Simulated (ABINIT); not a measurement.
# CoIr (P-6m2) in ABINIT: band structure with PBEsol

Aim: the band structure of CoIr with PBEsol.

Everything below comes from runs of ABINIT 10.8.3 (patched build). Logs are shortened: lines on timing, memory, paths and dates and some standing lists are left out, and cuts for length are marked. The log counts tension as positive stress, the text compression.

**1. The structure**

Symmetry: P-6m2, No. 187, hexagonal system. Conventional cell: a = 2.675 Å, b = 2.675 Å, c = 4.103 Å, α = 90.00°, β = 90.00°, γ = 120.00°. Ir (site symmetry -6m2) has 6 Co at 2.57 Å and 6 Ir at 2.67 Å as nearest neighbours. Co (site symmetry -6m2) is surrounded by 6 Ir at 2.57 Å and 6 Co at 2.67 Å.

The cell comes from a database or a generator and needn't be the stable form of this composition.

**2. Band structure, PBEsol, collinear spin, ferromagnetic start**

File run.abi:

```
# Datasets: ground state, then fixed potential
ndtset 2

# Pseudopotentials
pp_dirpath "./"
pseudos "Ir.GGA_PBE-JTH.xml, Co.GGA_PBE-JTH.xml"

# Structure
acell 3*1.0 Angstrom
rprim
     2.6746398389     0.0000000000     0.0000000000
    -1.3373199195     2.3163060465     0.0000000000
     0.0000000000     0.0000000000     4.1025210000
ntypat 2
znucl 77 27
natom 2
typat 1 2
xred
     0.6666666667     0.3333333333     0.5000000000
     0.0000000000     0.0000000000     0.0000000000

# Plane-wave basis
ecut 26.0
pawecutdg 48.0
pawxcdev 0

# Exchange and correlation
ixc -116133

# Bands and occupations
occopt 3
tsmear 0.05 eV

# Spin
nsppol 2
spinat
     0.0000000000     0.0000000000     0.6000000000
     0.0000000000     0.0000000000     2.0000000000

# SCF cycle
nstep 100

# Output
iomode 3
prtwf 0
prteig 0
prtebands 0
enunit 1
prtden1 1
prtvha1 1
prtvclmb1 1
prtpot1 1

# Dataset 1
kptopt1 1
ngkpt1 11 11 7
nshiftk1 1
shiftk1 0.0 0.0 0.0
nband1 21
tolvrs1 1.0e-9

# Dataset 2: bands along G-M-K-G-A-L-H-A
iscf2 -2
getden2 1
nband2 27
nbdbuf2 4
tolwfr2 1.0e-11
kptopt2 -7
ndivsm2 8
prteig2 1
prtvol2 -3
kptbounds2
     0.0000000000     0.0000000000     0.0000000000
     0.5000000000     0.0000000000     0.0000000000
     0.3333333333     0.3333333333     0.0000000000
     0.0000000000     0.0000000000     0.0000000000
     0.0000000000     0.0000000000     0.5000000000
     0.5000000000     0.0000000000     0.5000000000
     0.3333333333     0.3333333333     0.5000000000
     0.0000000000     0.0000000000     0.5000000000
```

Potentials or basis: JTH PAW PBE v2.0.

On the command line:

```console
$ abinit run.abi > log 2>&1
```

run.abo:

```text
.Version 10.8.3 of ABINIT
 DATASET    1 : space group P-6 m 2 (#187); Bravais hP (primitive hexag.)
================================================================================
 Values of the parameters that define the memory need for DATASET  1.
     intxc =       0    ionmov =       0      iscf =      17    lmnmax =      18
     lnmax =       6     mgfft =      36  mpssoang =       3    mqgrid =    3001
     natom =       2  nloc_mem =       2    nspden =       2   nspinor =       1
    nsppol =       2      nsym =      12    n1xccc =       1    ntypat =       2
    occopt =       3   xclevel =       2
       mpw =        1095          nfft =       20736          nkpt =          64
 PAW method is used; the additional fine FFT grid is defined by:
   mgfftf=        50    nfftf =     51200
================================================================================
================================================================================

 DATASET    2 : space group P-6 m 2 (#187); Bravais hP (primitive hexag.)
================================================================================
 Values of the parameters that define the memory need for DATASET  2.
     intxc =       0    ionmov =       0      iscf =      -2    lmnmax =      18
     lnmax =       6     mgfft =      36  mpssoang =       3    mqgrid =    3001
     natom =       2  nloc_mem =       2    nspden =       2   nspinor =       1
    nsppol =       2      nsym =      12    n1xccc =       1    ntypat =       2
    occopt =       3   xclevel =       2
       mpw =        1102          nfft =       20736          nkpt =          85
 PAW method is used; the additional fine FFT grid is defined by:
   mgfftf=        50    nfftf =     51200
================================================================================
================================================================================

--------------------------------------------------------------------------------
------------- Echo of variables that govern the present computation ------------
--------------------------------------------------------------------------------
 -outvars: echo values of preprocessed input variables --------
            acell      1.8897261259E+00  1.8897261259E+00  1.8897261259E+00 Bohr
              amu      1.92220000E+02  5.89332000E+01
             ecut      2.60000000E+01 Hartree
           enunit           1
           getden1          0
           getden2          1
             iscf1         17
             iscf2         -2
              ixc     -116133
[... 2092 lines left out ...]
 -81.50254  -44.98477  -44.81627  -44.80708  -35.23983  -35.09519  -35.03479    4.40271
[... 393 lines left out ...]
 kpt#  83, nband= 27, wtk=  1.00000, kpt=  0.0417  0.0417  0.5000 (reduced coord)
 -81.50339  -44.98143  -44.80962  -44.80532  -35.25801  -35.05267  -35.02520    5.49232
   7.91011   10.22291   10.61488   10.63693   11.02796   11.47040   11.56902   13.02919
  13.08100   14.14208   14.26152   18.16908   27.86945   29.46948   32.37768   32.60351
  33.80047   34.71444   37.39829
 kpt#  84, nband= 27, wtk=  1.00000, kpt=  0.0208  0.0208  0.5000 (reduced coord)
 -81.50390  -44.98191  -44.80534  -44.80424  -35.26188  -35.02556  -35.01853    5.32315
   7.85211   10.37174   10.52415   10.57553   11.20016   11.43216   11.49548   13.01906
  13.03160   14.18255   14.21303   18.16937   27.69588   29.17105   32.52725   33.45796
  34.03348   34.51572   37.59352
 kpt#  85, nband= 27, wtk=  1.00000, kpt=  0.0000  0.0000  0.5000 (reduced coord)
 -81.50408  -44.98208  -44.80388  -44.80388  -35.26319  -35.01631  -35.01631    5.26583
   7.83167   10.48634   10.48634   10.49808   11.31254   11.41890   11.41890   13.01613
  13.01613   14.19615   14.19615   18.16944   27.63693   29.06756   32.57618   34.06481
  34.06481   34.20008   37.79099
 Eigenvalues (   eV  ) for nkpt=  85  k points, SPIN DOWN:
 kpt#   1, nband= 27, wtk=  1.00000, kpt=  0.0000  0.0000  0.0000 (reduced coord)
 -79.62501  -43.20972  -42.94631  -42.94631  -35.03421  -34.85378  -34.85378    4.01588
   7.74850   10.98565   10.98565   12.91184   12.96159   12.96159   13.42840   13.42840
  14.41112   15.06557   15.06557   18.05255   22.52991   29.39302   34.66333   35.36192
  35.36192   35.72308   37.95814
 kpt#   2, nband= 27, wtk=  1.00000, kpt=  0.0357  0.0000  0.0000 (reduced coord)
 -79.62482  -43.20944  -42.94785  -42.94669  -35.03313  -34.86294  -34.85595    4.06688
   7.78299   10.93659   11.02964   12.88907   12.93332   12.93720   13.42001   13.44532
  14.06145   15.07820   15.50971   18.05236   22.52677   29.48378   34.53781   34.70250
  35.01275   36.08835   37.38405
 kpt#   3, nband= 27, wtk=  1.00000, kpt=  0.0714  0.0000  0.0000 (reduced coord)
 -79.62428  -43.20863  -42.95239  -42.94783  -35.02994  -34.88989  -34.86232    4.21803
   7.88440   10.80079   11.16082   12.63361   12.86729   12.98810   13.40053   13.49560
  13.67334   15.11352   16.21939   18.05227   22.51740   29.73220   33.35082   34.25884
  34.80346   36.26435   36.38634
 kpt#   4, nband= 27, wtk=  1.00000, kpt=  0.1071  0.0000  0.0000 (reduced coord)
 -79.62341  -43.20732  -42.95970  -42.94965  -35.02480  -34.93314  -34.87257    4.46366
[... 394 lines left out ...]
 -79.62434  -43.20249  -42.95243  -42.94769  -35.04509  -34.89054  -34.86304    5.55140
   8.03482   10.50901   10.77053   10.94283   12.14621   12.58410   12.97551   14.41283
  14.46887   14.81681   14.92386   18.06754   28.19543   29.48897   32.55883   32.75843
  34.02131   34.79937   37.08637
 kpt#  84, nband= 27, wtk=  1.00000, kpt=  0.0208  0.0208  0.5000 (reduced coord)
 -79.62489  -43.20301  -42.94773  -42.94652  -35.04902  -34.86340  -34.85636    5.38141
   7.98186   10.60740   10.77431   10.81625   12.38588   12.56225   12.84132   14.41830
  14.43215   14.83606   14.86341   18.06782   28.03262   29.18898   32.71269   33.56530
  34.25374   34.57149   37.65496
 kpt#  85, nband= 27, wtk=  1.00000, kpt=  0.0000  0.0000  0.5000 (reduced coord)
 -79.62507  -43.20319  -42.94613  -42.94613  -35.05035  -34.85413  -34.85413    5.32386
   7.96320   10.64289   10.77417   10.77417   12.55419   12.55419   12.71053   14.42026
  14.42026   14.84289   14.84289   18.06788   27.97741   29.08497   32.76311   34.11841
  34.28243   34.28243   37.81874

== END DATASET(S) ==============================================================
================================================================================

 -outvars: echo values of variables after computation  --------
            acell      1.8897261259E+00  1.8897261259E+00  1.8897261259E+00 Bohr
           etotal1    -2.2343426013E+02
            fcart1    -2.6636978696E-29 -2.3068300231E-28 -0.0000000000E+00
                       2.6636978696E-29  2.3068300231E-28 -0.0000000000E+00
            rprim      2.6746398389E+00  0.0000000000E+00  0.0000000000E+00
                      -1.3373199195E+00  2.3163060465E+00  0.0000000000E+00
                       0.0000000000E+00  0.0000000000E+00  4.1025210000E+00
           strten1     2.3089697547E-04  2.3089697364E-04  6.5907781011E-06
                       0.0000000000E+00  0.0000000000E+00  1.1831878319E-12
           xangst      1.3373199196E+00  7.7210201542E-01  2.0512605000E+00
                       1.3373225047E-10 -7.7210293659E-11  4.5547132732E-16
             xred      6.6666666670E-01  3.3333333330E-01  5.0000000000E-01
                       3.3333410106E-11 -3.3333373099E-11  1.1102230246E-16
 Calculation completed.
```

It took 5.3 min on 1 thread of Arm Neoverse V1, shared host; peak memory 0.21 GiB.

Results:

- Free energy: -6079.9560 eV
- Pressure: -4.6 GPa
- Band gap on the k mesh: none (metal or under the smearing width)
- Net moment: 1.77 μB per cell
- Site moments: Ir +0.25; Co +1.58 μB
- Valence electrons inside the program's atomic spheres: Ir 13.66; Co 15.51

Stress tensor (GPa, compression positive):
```
-6.79  0.00  0.00
 0.00 -6.79  0.00
 0.00  0.00 -0.19
```

Levels at the corners of the path, in eV from the Fermi level:
Spin up:
| point | band 14 | band 15 | band 16 | band 17 | band 18 | band 19 | band 20 | band 21 |
| --- | --- | --- | --- | --- | --- | --- | --- | --- |
| Γ | -2.39 | -2.31 | -2.31 | 0.03 | 0.03 | 0.09 | 3.87 | 7.77 |
| M | -2.25 | -1.08 | 0.29 | 1.18 | 1.43 | 3.83 | 4.71 | 9.01 |
| K | -1.91 | -0.89 | -0.37 | -0.20 | 3.70 | 4.37 | 4.51 | 5.49 |
| Γ | -2.39 | -2.31 | -2.31 | 0.03 | 0.03 | 0.09 | 3.87 | 7.77 |
| A | -2.87 | -2.87 | -1.27 | -1.27 | -0.09 | -0.09 | 3.89 | 13.35 |
| L | -1.41 | -0.98 | -0.53 | 1.13 | 1.45 | 1.75 | 3.85 | 7.65 |
| H | -2.11 | -1.89 | -0.90 | 0.08 | 3.83 | 4.44 | 6.97 | 7.62 |
| A | -2.87 | -2.87 | -1.27 | -1.27 | -0.09 | -0.09 | 3.89 | 13.35 |
Spin down:
```
point  band 13  band 14  band 15  band 16  band 17  band 18
    Γ    -1.32    -1.32    -0.86    -0.86     0.13     0.78
    M    -1.49    -0.98     0.66     1.28     1.62     2.29
    K    -1.49    -0.72     0.55     0.86     0.98     3.64
    Γ    -1.32    -1.32    -0.86    -0.86     0.13     0.78
    A    -1.73    -1.73    -1.57     0.14     0.14     0.56
    L    -0.67    -0.32    -0.19     0.73     1.64     1.78
    H    -1.73    -1.00    -0.54     0.61     0.83     3.73
    A    -1.73    -1.73    -1.57     0.14     0.14     0.56
```

Caveat: small starting moments can end in a higher magnetic state in this program; the PAW data sets were made with another functional, which shifts forces and pressure a little; spin-orbit coupling is left out, which moves the levels of the heavy elements.
